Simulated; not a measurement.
# TiZn: candidate structures

2 trial structures of TiZn are relaxed, then compared.

Method: DFT PBE, scalar-relativistic, plane waves, PAW.

## (1) The structure to begin with

Symmetry: Pm-3m, No. 221, cubic system. Conventional cell: a = 3.124 Å, b = 3.124 Å, c = 3.124 Å, α = 90.00°, β = 90.00°, γ = 90.00°. Around Ti (site symmetry m-3m) lie 8 Zn at 2.71 Å. Zn (site symmetry m-3m) is surrounded by 8 Ti at 2.71 Å.

Structure file:

```cif
data_structure
_symmetry_space_group_name_H-M 'P 1'
_symmetry_Int_Tables_number 1
_cell_length_a 3.1237
_cell_length_b 3.1237
_cell_length_c 3.1237
_cell_angle_alpha 90.000
_cell_angle_beta 90.000
_cell_angle_gamma 90.000
_cell_volume 30.48
loop_
_atom_site_label
_atom_site_type_symbol
_atom_site_fract_x
_atom_site_fract_y
_atom_site_fract_z
_atom_site_occupancy
Ti1 Ti 0.50000 0.50000 0.50000 1
Zn1 Zn 0.00000 0.00000 0.00000 1
```

This is candidate A: structure listed in a database for this formula (Pm-3m, No. 221).

## (2) Probe: one point at the start (candidate A)

Input file input.yaml:

```yaml
crystal:
  lattice:
    - [3.12374757, 0.0, 0.0]
    - [0.0, 3.12374757, 0.0]
    - [0.0, 0.0, 3.12374757]
  atoms:
    - { symbol: Ti, position: [0.5, 0.5, 0.5] }
    - { symbol: Zn, position: [0.0, 0.0, 0.0] }
basis:
  ecutwfc: 420
kpoints:
  mp_grid: { grid: [6, 6, 6] }
hamiltonian:
  xc: pbe
scf:
  occupations: { method: gaussian, width: 0.1 }
  lower_state_search: "off"
output:
  forces: true
  stress: true
  eigenvalues: true
```

Launch:

```console
> dft run input.yaml --threads 1 --pin off --max-ram 2560MiB --backend cpu --events-out ev --progress --plain --runs-dir out
```

Log (excerpt; [...] marks lines left out):

```text
Warning: RAYON_NUM_THREADS=1 ignored (pool sized by the plan → 1); use --threads N
[...]
Pseudopotentials: kind: paw
Pseudopotential: Ti, paw, valence charge 12, recommended cutoff 420 eV (normal), Ti.paw
Pseudopotential: Zn, paw, valence charge 12, recommended cutoff 420 eV (normal), Zn.paw
Functional definition: PBE
[...]
Crystal: 2 atoms, lattice volume = 30.481 Å³
Basis set: ecut = 420 eV, 619 PW (Γ), exchange–correlation on 48×48×48 points (8 copies of the dense FFT grid, shifted against one another)
Bands: 16, of which v1, the nominal top of the filled ones, is band 12 counted from 1 (11 counted from 0)
Symmetry: 48 space group operations
Space group: Pm-3m (ITA 221), of the structure as read, at distance tolerance 3.1e-5 Å
[...]
SCF converged after 6 iterations
Free energy (F): -5819.082593 eV
[...]
E sigma→0 (E₀):  -5819.080847 eV
Entropy (-TS):   -0.003493 eV (-1.746 meV/atom)
Fermi energy:    12.989299 eV
[...]
--- Forces (eV/Å), atoms counted from 1 ---
  atom   1  Ti     0.00000000     0.00000000     0.00000000
  atom   2  Zn    -0.00000000     0.00000000     0.00000000
[...]
--- Stress (GPa, compression-positive) ---
        2.516680      -0.000000       0.000000
       -0.000000       2.516680      -0.000000
        0.000000       0.000000       2.516680
  P = ⅓ Tr σ = 2.5167 GPa (25.167 kbar)
--- Band table (eV; the first three rows and the last of 20) ---
  k-point 0: bands = ["-43.8709", "-20.0420", "-20.0420", "-20.0420", "4.5425", "5.6959", "5.6959", "6.1842", "6.1842", "6.1842", "12.5070", "12.5070", "15.2610", "15.2610", "15.2610", "19.4539"]
[...]
```

Run time: 0.76 s. Hardware: 1 thread of Intel Xeon at 2.60GHz (Ice Lake), shared host; peak memory 0.35 GiB.

Read-out: pressure 2.5 GPa, largest force 0.00 eV/Å, gap on this mesh none (metal). The gap decides the next run's mesh: 18×18×18 points.

## (3) The relaxation (candidate A)

Edit input.yaml of step 2 so:

```diff
@@ -11,3 +11,3 @@
 kpoints:
-  mp_grid: { grid: [6, 6, 6] }
+  mp_grid: { grid: [18, 18, 18] }
 hamiltonian:
@@ -16,3 +16,2 @@
   occupations: { method: gaussian, width: 0.1 }
-  lower_state_search: "off"
 output:
@@ -21 +20,6 @@
   eigenvalues: true
+relax:
+  adjacent_minimum: "off"
+  f_tol: 0.01
+  max_steps: 80
+  cell: { stress_tol: 0.05 }
```

Launch:

```console
> dft run input.yaml --threads 1 --pin off --max-ram 2560MiB --backend cpu --events-out ev --progress --plain --runs-dir out
```

Log:

```text
Warning: RAYON_NUM_THREADS=1 ignored (pool sized by the plan → 1); use --threads N
Engine: dft, x86_64-unknown-linux-gnu
Pseudopotentials: kind: paw
Pseudopotential: Ti, paw, valence charge 12, recommended cutoff 420 eV (normal), Ti.paw
Pseudopotential: Zn, paw, valence charge 12, recommended cutoff 420 eV (normal), Zn.paw
Functional definition: PBE
  parameter kappa = 0.804
  parameter beta = 0.06672455060314922
  exchange = pbe_x(kappa = kappa, mu = beta*pi^2/3)
  correlation = pbe_c(beta = beta)
Crystal: 2 atoms, lattice volume = 30.481 Å³
Basis set: ecut = 420 eV, 619 PW (Γ), exchange–correlation on 48×48×48 points (8 copies of the dense FFT grid, shifted against one another)
Bands: 16, of which v1, the nominal top of the filled ones, is band 12 counted from 1 (11 counted from 0)
Symmetry: 48 space group operations
Space group: Pm-3m (ITA 221), of the structure as read, at distance tolerance 3.1e-5 Å
k-points: 220 of 5832
Non-local potential: Ti, projectors of the file, l = 0: 3, l = 1: 2, l = 2: 3, l = 3: 1
Non-local potential: Zn, projectors of the file, l = 0: 2, l = 1: 2, l = 2: 3, l = 3: 1
PAW form: soft (Blöchl's): semilocal exchange-correlation on the pseudo side does not see the compensation charge
PAW one-centre angular grid: Ti, 590 points (default); XC on 64 Gauss nodes
PAW one-centre angular grid: Zn, 590 points (default); XC on 64 Gauss nodes
Initial density: superposition of atomic densities (neutral atoms: chi_scale 0, normalization atom), corrected by the library's trained network
Initial wavefunctions: pseudopotential atomic-orbital guess
Functional: x = pbe(κ = 0.804, μ = 0.2195149727645171), c = pbe(β = 0.06672455060314922)
SCF iter   1: F=—  HF=-5819.084704 eV  |F-HF|=—  |Δ(HF+E_count)|=         —  Δρ=4.30e-3  dr2=2.42e-3  ethr=1.77e-3  ⟨swp⟩=4.9  Hψ=16670  notcnv=0
preconditioner: auto → none  [metal: Δε(μ)=0.006 eV  Ē_g=7.357 eV  σ=0.100 eV  W_gap=0.03  n_scr=6 (ndim 8)  ℏωp=26.9 eV  f_vac=0.000  D(μ)=0.46/eV (n_scr^D=0)  sad-step TF]
SCF iter   2: F=—  HF=-5819.084074 eV  |F-HF|=—  |Δ(HF+E_count)|=   6.30e-4  Δρ=2.00e-3  dr2=5.03e-4  ethr=1.01e-5  ⟨swp⟩=2.0  Hψ=6360  notcnv=0
SCF iter   3: F=—  HF=-5819.084114 eV  |F-HF|=—  |Δ(HF+E_count)|=   4.03e-5  Δρ=1.01e-3  dr2=1.50e-4  ethr=2.10e-6  ⟨swp⟩=2.0  Hψ=5231  notcnv=0
SCF iter   4: F=—  HF=-5819.084081 eV  |F-HF|=—  |Δ(HF+E_count)|=   3.25e-5  Δρ=9.79e-5  dr2=1.50e-6  ethr=6.25e-7  ⟨swp⟩=2.0  Hψ=4642  notcnv=0
SCF iter   5: F=—  HF=-5819.084089 eV  |F-HF|=—  |Δ(HF+E_count)|=   7.98e-6  Δρ=3.47e-5  dr2=1.67e-7  ethr=6.23e-9  ⟨swp⟩=2.0  Hψ=5286  notcnv=0
SCF iter   6: F=-5819.084089 eV  HF=-5819.084089 eV  |F-HF|=3.37e-9  |Δ(HF+E_count)|=   8.82e-9  Δρ=3.86e-6  dr2=4.82e-9  ethr=4.17e-10  ⟨swp⟩=4.0  Hψ=11477  notcnv=0
SCF 1 converged in 6 iterations: F = -5819.084089 eV  dr2 = 4.82e-9
relax step   1: F+E_penalty+E_count = -5819.08408933 eV  Δ(F+E_penalty+E_count) = +0.000e0 eV  max|allowed force component| = 2.064e-29 eV/Å  Δτ_max = 0.0000 Å  P = +2.451 GPa  Ω = 30.481 Å³  (6 SCF iters, dr2 threshold 1.00e-7 eV, accepted)
Crystal: 2 atoms, lattice volume = 31.269 Å³
Initial density: handed on by an earlier stage of this run
Initial wavefunctions: those handed on with the density
iter 1 solved again at ethr=1.39e-5 eV; its pass at ethr=3.10e-3 eV (dr2=3.33e-3 eV) is discarded
SCF iter   1: F=—  HF=-5819.089288 eV  |F-HF|=—  |Δ(HF+E_count)|=         —  Δρ=3.69e-3  dr2=3.29e-3  ethr=1.39e-5  ⟨swp⟩=1.2  Hψ=20093  notcnv=0
preconditioner: auto → none  [metal: Δε(μ)=0.008 eV  Ē_g=7.265 eV  σ=0.100 eV  W_gap=0.05  n_scr=6 (ndim 8)  ℏωp=26.6 eV  f_vac=0.000  D(μ)=0.50/eV (n_scr^D=0)]
SCF iter   2: F=—  HF=-5819.088424 eV  |F-HF|=—  |Δ(HF+E_count)|=   8.64e-4  Δρ=8.54e-4  dr2=9.48e-5  ethr=1.37e-5  ⟨swp⟩=2.0  Hψ=4865  notcnv=0
SCF iter   3: F=—  HF=-5819.088277 eV  |F-HF|=—  |Δ(HF+E_count)|=   1.47e-4  Δρ=3.54e-4  dr2=3.49e-5  ethr=3.95e-7  ⟨swp⟩=2.0  Hψ=5229  notcnv=0
SCF iter   4: F=—  HF=-5819.088264 eV  |F-HF|=—  |Δ(HF+E_count)|=   1.27e-5  Δρ=5.54e-5  dr2=6.62e-7  ethr=1.45e-7  ⟨swp⟩=2.0  Hψ=4628  notcnv=0
iter 5 did not close the SCF: its close was put off for the readings that it lacked (scf_convergence_deferred on its scf_iter line)
SCF iter   5: F=-5819.088265 eV  HF=-5819.088265 eV  |F-HF|=1.39e-8  |Δ(HF+E_count)|=   3.69e-7  Δρ=1.12e-5  dr2=4.71e-8  ethr=2.76e-9  ⟨swp⟩=2.0  Hψ=5285  notcnv=0
SCF iter   6: F=-5819.088265 eV  HF=-5819.088265 eV  |F-HF|=1.01e-10  |Δ(HF+E_count)|=   2.09e-8  Δρ=1.61e-6  dr2=3.72e-10  ethr=1.96e-10  ⟨swp⟩=2.0  Hψ=11957  notcnv=0
SCF 2 converged in 6 iterations: F = -5819.088265 eV  dr2 = 3.72e-10
relax step   2: F+E_penalty+E_count = -5819.08826482 eV  Δ(F+E_penalty+E_count) = -4.175e-3 eV  max|allowed force component| = 1.537e-30 eV/Å  Δτ_max = 0.0000 Å  P = -0.563 GPa  Ω = 31.269 Å³  energy of the carried Pulay correction = -3.006e-4 eV  (6 SCF iters, dr2 threshold 2.00e-7 eV, accepted)
Crystal: 2 atoms, lattice volume = 31.119 Å³
iter 1 solved again at ethr=4.65e-7 eV; its pass at ethr=3.10e-3 eV (dr2=1.12e-4 eV) is discarded
SCF iter   1: F=—  HF=-5819.088628 eV  |F-HF|=—  |Δ(HF+E_count)|=         —  Δρ=6.88e-4  dr2=1.13e-4  ethr=4.65e-7  ⟨swp⟩=2.0  Hψ=19728  notcnv=0
preconditioner: auto → none  [metal: Δε(μ)=0.013 eV  Ē_g=7.213 eV  σ=0.100 eV  W_gap=0.07  n_scr=6 (ndim 8)  ℏωp=26.6 eV  f_vac=0.000  D(μ)=0.49/eV (n_scr^D=0)]
SCF iter   2: F=—  HF=-5819.088601 eV  |F-HF|=—  |Δ(HF+E_count)|=   2.70e-5  Δρ=1.49e-4  dr2=2.80e-6  ethr=4.65e-7  ⟨swp⟩=2.0  Hψ=4853  notcnv=0
SCF iter   3: F=—  HF=-5819.088596 eV  |F-HF|=—  |Δ(HF+E_count)|=   4.68e-6  Δρ=6.46e-5  dr2=1.14e-6  ethr=1.17e-8  ⟨swp⟩=2.0  Hψ=5235  notcnv=0
iter 4 did not close the SCF: its close was put off for the readings that it lacked (scf_convergence_deferred on its scf_iter line)
SCF iter   4: F=-5819.088596 eV  HF=-5819.088596 eV  |F-HF|=7.30e-9  |Δ(HF+E_count)|=   4.88e-7  Δρ=1.07e-5  dr2=2.67e-8  ethr=4.75e-9  ⟨swp⟩=2.0  Hψ=4627  notcnv=0
iter 5 did not close the SCF: its close was put off for the readings that it lacked (scf_convergence_deferred on its scf_iter line)
SCF iter   5: F=-5819.088596 eV  HF=-5819.088596 eV  |F-HF|=1.55e-10  |Δ(HF+E_count)|=   8.42e-9  Δρ=1.93e-6  dr2=1.26e-9  ethr=1.11e-10  ⟨swp⟩=2.0  Hψ=5282  notcnv=0
SCF iter   6: F=-5819.088596 eV  HF=-5819.088596 eV  |F-HF|=8.19e-12  |Δ(HF+E_count)|=  7.79e-10  Δρ=3.45e-7  dr2=1.85e-11  ethr=5.23e-12  ⟨swp⟩=1.2  Hψ=9785  notcnv=0
SCF 3 converged in 6 iterations: F = -5819.088596 eV  dr2 = 1.85e-11
relax step   3: F+E_penalty+E_count = -5819.08859572 eV  Δ(F+E_penalty+E_count) = -3.309e-4 eV  max|allowed force component| = 3.098e-30 eV/Å  Δτ_max = 0.0000 Å  P = -0.019 GPa  Ω = 31.119 Å³  energy of the carried Pulay correction = -2.439e-4 eV  (6 SCF iters, dr2 threshold 2.00e-7 eV, accepted)
Initial wavefunctions: pseudopotential atomic-orbital guess (no wavefunctions were taken with the density)
iter 1 solved again at ethr=4.92e-8 eV; its pass at ethr=3.10e-3 eV (dr2=1.18e-5 eV) is discarded
SCF iter   1: F=—  HF=-5819.088590 eV  |F-HF|=—  |Δ(HF+E_count)|=         —  Δρ=5.50e-4  dr2=2.00e-6  ethr=4.92e-8  ⟨swp⟩=2.9  Hψ=24754  notcnv=0
preconditioner: auto → none  [metal: Δε(μ)=0.012 eV  Ē_g=7.224 eV  σ=0.100 eV  W_gap=0.07  n_scr=6 (ndim 8)  ℏωp=26.6 eV  f_vac=0.000  D(μ)=0.49/eV (n_scr^D=0)]
SCF iter   2: F=—  HF=-5819.088773 eV  |F-HF|=—  |Δ(HF+E_count)|=   1.84e-4  Δρ=2.76e-4  dr2=6.36e-7  ethr=8.33e-9  ⟨swp⟩=2.2  Hψ=4854  notcnv=0
SCF iter   3: F=—  HF=-5819.088833 eV  |F-HF|=—  |Δ(HF+E_count)|=   5.95e-5  Δρ=4.25e-5  dr2=1.94e-7  ethr=2.65e-9  ⟨swp⟩=2.0  Hψ=4949  notcnv=0
SCF iter   4: F=—  HF=-5819.088833 eV  |F-HF|=—  |Δ(HF+E_count)|=   5.48e-7  Δρ=4.46e-6  dr2=3.38e-10  ethr=8.10e-10  ⟨swp⟩=2.0  Hψ=4829  notcnv=0
SCF iter   5: F=—  HF=-5819.088833 eV  |F-HF|=—  |Δ(HF+E_count)|=   1.52e-8  Δρ=3.87e-7  dr2=4.22e-11  ethr=1.41e-12  ⟨swp⟩=2.5  Hψ=5691  notcnv=0
SCF iter   6: F=-5819.088833 eV  HF=-5819.088833 eV  |F-HF|=3.64e-12  |Δ(HF+E_count)|=  1.64e-11  Δρ=1.21e-7  dr2=2.61e-12  ethr=1.00e-12  ⟨swp⟩=4.9  Hψ=13597  notcnv=0
SCF 4 converged in 6 iterations: F = -5819.088833 eV  dr2 = 2.61e-12
relax step   4: F+E_penalty+E_count = -5819.08883318 eV  Δ(F+E_penalty+E_count) = -2.375e-4 eV  max|allowed force component| = 2.268e-30 eV/Å  Δτ_max = 0.0000 Å  P = -0.022 GPa  Ω = 31.119 Å³  stress off target by 2.23e-2 GPa  SCF on the basis re-selected at this cell (its energy is not comparable with the rows above)  (6 SCF iters)
basis re-selected at this cell: Δ(F+E_penalty+E_count) = -2.375e-4 eV, ΔP = -0.003 GPa vs the last step (what re-selecting the basis moved, of the pressure what is left beyond the Pulay correction that the steps carried, after the strain that the cell walked since its last selection, with what the two solves' SCF thresholds leave and, on support functions, any second-order correction that the steps lacked; it is no measure of the basis error at this ecutwfc). This SCF's stress stands 2.23e-2 GPa from its target on what of the cell is left free (relax.cell.stress_tol is 5.00e-2 GPa) and its largest allowed force component is 2.27e-30 eV/Å (relax.f_tol is 1.00e-2 eV/Å): within both
SCF converged after 6 iterations
Free energy (F): -5819.088833 eV
Harris-Foulkes:  -5819.088833 eV  (|F-HF|=3.64e-12)
Internal energy: -5819.086370 eV  (E = F + TS)
E sigma→0 (E₀):  -5819.087602 eV
Entropy (-TS):   -0.002463 eV (-1.232 meV/atom)
Fermi energy:    12.747112 eV
--- Per-component energies (eV) ---
  E_band       = -92.313585
  E_kinetic    = 403.431381
  E_local      = -2288.708244  (includes V_loc(G=0)·N_el)
  E_nonlocal   = 615.544199
  E_hartree    = 955.023850
  E_xc         = -236.308298
  E_vxc        = -176.010938  (∫ρ·V_xc dr)
  E_paw        = -2868.958985  (= ΣΔE_a)
  E_vpaw       = -556.617445  (= ΣTr[D̂ρ^β])
  E_aug_tail   = -0.000271  (compensation charges beyond the density's cutoff)
  E_ewald      = -2399.110002
  E_smearing   = -0.002463  (= −TS)
  E_closure    = 0.000000  (closes the sum)
  Σ components = -5819.088833   (vs F -5819.088833, Δ=0.00e0)
--- Forces (eV/Å), atoms counted from 1 ---
  atom   1  Ti    -0.00000000    -0.00000000     0.00000000
  atom   2  Zn     0.00000000    -0.00000000    -0.00000000
  max |Σ_I F_I| component: 3.88e-30 eV/Å
--- Stress (GPa, compression-positive) ---
       -0.022344       0.000000      -0.000000
        0.000000      -0.022344      -0.000000
       -0.000000      -0.000000      -0.022344
  P = ⅓ Tr σ = -0.0223 GPa (-0.223 kbar)
--- Band table (eV; the first three rows and the last of 220) ---
  k-point 0: bands = ["-44.2239", "-20.3978", "-20.3978", "-20.3978", "4.3176", "5.4249", "5.4249", "5.8885", "5.8885", "5.8885", "12.2015", "12.2015", "14.8871", "14.8871", "14.8871", "19.0240"]
  k-point 1: bands = ["-44.2234", "-20.4033", "-20.3974", "-20.3974", "4.3697", "5.4295", "5.4355", "5.8856", "5.8856", "5.8900", "12.1975", "12.2052", "14.8136", "14.8136", "14.8865", "18.7286"]
  k-point 2: bands = ["-44.2220", "-20.4192", "-20.3960", "-20.3960", "4.5239", "5.4427", "5.4675", "5.8771", "5.8771", "5.8941", "12.1710", "12.2160", "14.6194", "14.6194", "14.8849", "18.0322"]
  k-point 219: bands = ["-44.1762", "-20.5328", "-20.5328", "-20.5328", "5.5771", "5.5771", "5.5771", "6.1398", "6.1398", "10.5107", "10.5107", "10.5107", "14.7169", "15.6038", "15.6038", "18.3027"]
--- Relaxed structure (3 steps of the walk, 3 accepted, 1 SCFs on fresh bases) ---
  F+E_penalty+E_count = -5819.08883318 eV   max|allowed force component| = 2.268e-30 eV/Å   (the final SCF, on the basis selected at the relaxed cell)
  cell:  # Å, volume = 31.1187 Å³
    - [3.145386700656181, -2.5679065925163143e-34, 1.6049416203226964e-34]
    - [0.0, 3.145386700656181, -3.209883240645393e-35]
    - [4.172848212839011e-34, -3.209883240645393e-35, 3.145386700656181]
  atoms:
    - { symbol: Ti, position: [0.5, 0.5, 0.5] }
    - { symbol: Zn, position: [3.2882382906712324e-34, -3.699268077005175e-34, -4.1102978633390565e-35] }
```

Run time: 21 s. Hardware: 1 thread of Intel Xeon at 2.60GHz (Ice Lake), shared host; peak memory 0.48 GiB.

The steps of the relaxation:

| step | energy from step 1 (eV/cell) | largest force component (eV/Å) | pressure (GPa) | volume (Å³) |
| --- | --- | --- | --- | --- |
| 1 | 0.0000 | 0.0000 | 2.45 | 30.48 |
| 2 | -0.0042 | 0.0000 | -0.56 | 31.27 |
| 3 | -0.0045 | 0.0000 | -0.02 | 31.12 |
| 4 | -0.0047 | 0.0000 | -0.02 | 31.12 |

Step 1 is the start. Step 4 repeats the geometry before it on a plane-wave basis chosen anew for that cell, so its energy need not be comparable with the rows above.

|  | before | after | change |
| --- | --- | --- | --- |
| a (Å) | 3.124 | 3.145 | +0.7 % |
| b (Å) | 3.124 | 3.145 | +0.7 % |
| c (Å) | 3.124 | 3.145 | +0.7 % |
| volume (Å³/atom) | 15.24 | 15.56 | +2.1 % |
| shortest distance (Å) | 2.705 | 2.724 | +0.7 % |
| space group (0.01 Å) | Pm-3m | Pm-3m | same |

The run keeps the 48 symmetry operations of the start, so it could not have lowered the symmetry.

## (4) A run with other settings

Input file input.yaml:

```yaml
crystal:
  lattice:
    - [3.1453867007, 0.0, 0.0]
    - [0.0, 3.1453867007, 0.0]
    - [0.0, 0.0, 3.1453867007]
  atoms:
    - { symbol: Ti, position: [0.5, 0.5, 0.5] }
    - { symbol: Zn, position: [0.0, 0.0, 0.0] }
basis:
  ecutwfc: 420
kpoints:
  mp_grid: { grid: [18, 18, 18] }
hamiltonian:
  xc: pbe
scf:
  occupations: { method: gaussian, width: 0.1 }
  convergence: { dr2_threshold: 0.0001 }
output:
  forces: true
  eigenvalues: true
  stress: true
```

Launch:

```console
> dft run input.yaml --threads 1 --pin off --max-ram 2560MiB --backend cpu --events-out ev --progress --plain --runs-dir out
```

Log (excerpt; [...] marks lines left out):

```text
Warning: scf.convergence.dr2_threshold = 1e-4 eV is looser than this run's default, which is 1e-7 eV or tighter. The error in the forces grows as the threshold's square root, so leave the key out unless less accurate forces are enough
Warning: output.stress: scf.convergence.dr2_threshold = 1e-4 eV is looser than the 2e-10 eV advised for a printed stress (1e-10 eV for each atom of the cell: 2). What an SCF threshold leaves in a stress goes as its square root, and in the free energy as the threshold itself, and one [...]
Warning: RAYON_NUM_THREADS=1 ignored (pool sized by the plan → 1); use --threads N
[...]
Pseudopotentials: kind: paw
[...]
SCF converged after 6 iterations
Free energy (F): -5819.088833 eV
[...]
E sigma→0 (E₀):  -5819.087601 eV
Entropy (-TS):   -0.002463 eV (-1.232 meV/atom)
Fermi energy:    12.747066 eV
[...]
--- Forces (eV/Å), atoms counted from 1 ---
  atom   1  Ti     0.00000000    -0.00000000     0.00000000
  atom   2  Zn    -0.00000000     0.00000000     0.00000000
[...]
--- Stress (GPa, compression-positive) ---
       -0.022625       0.000000      -0.000000
        0.000000      -0.022625       0.000000
       -0.000000       0.000000      -0.022625
  P = ⅓ Tr σ = -0.0226 GPa (-0.226 kbar)
--- Band table (eV; the first three rows and the last of 220) ---
  k-point 0: bands = ["-44.2240", "-20.3979", "-20.3979", "-20.3979", "4.3176", "5.4249", "5.4249", "5.8886", "5.8886", "5.8886", "12.2015", "12.2015", "14.8870", "14.8870", "14.8870", "19.0240"]
[...]
```

It took 5.5 s on 1 thread of Intel Xeon at 2.60GHz (Ice Lake), shared host; peak memory 0.45 GiB.

## (5) Checking the result

The program finished normally, with warnings (force scf threshold loose, stress scf threshold loose). Its log warns: «scf.convergence.dr2_threshold = 1e-4 eV is looser than this run's default, which is 1e-7 eV or tighter. The error in the forces grows as the threshold's square root ...»

The threshold asked is loose, but the program put off the close and ended at dr2 = 1.1e-8, so little accuracy was lost here.

The way back: delete scf.convergence.dr2_threshold (the default then holds).

| run | ending | energy change | pressure (GPa) | gap (eV) | force (eV/Å) | cycles | time |
| --- | --- | --- | --- | --- | --- | --- | --- |
| step 3 | converged | 0 | 0.0 | 0.00 | 0.00 | - | 21 s |
| altered | converged | 0.0 meV/atom | 0.0 | 0.00 | 0.00 | 6 | 5.5 s |

With the changed convergence setting the energy agrees within 0.5 meV/atom.

## (6) Candidate B: GeS type (Pnma, No. 62)

It takes space group Pnma (No. 62, orthorhombic). The conventional cell has a = 9.526 Å, b = 3.330 Å, c = 3.924 Å, α = 90.00°, β = 90.00°, γ = 90.00°. Ti (site symmetry m) has 3 Zn at 2.24 to 2.28 Å as nearest neighbours. Around Zn (site symmetry m) lie 3 Ti at 2.24 to 2.28 Å.

```xyz
8
Lattice="9.5260 0.0000 0.0000 0.0000 3.3305 0.0000 0.0000 0.0000 3.9236" Properties=species:S:1:pos:R:3 pbc="T T T"
Ti    1.1526    0.8326    0.4159
Ti    8.3734    2.4978    3.5077
Ti    3.6104    2.4978    2.3777
Ti    5.9157    0.8326    1.5459
Zn    8.1162    0.8326    1.9735
Zn    1.4099    2.4978    1.9500
Zn    6.1729    2.4978    0.0118
Zn    3.3532    0.8326    3.9118
```

[end of part 1 of 4]
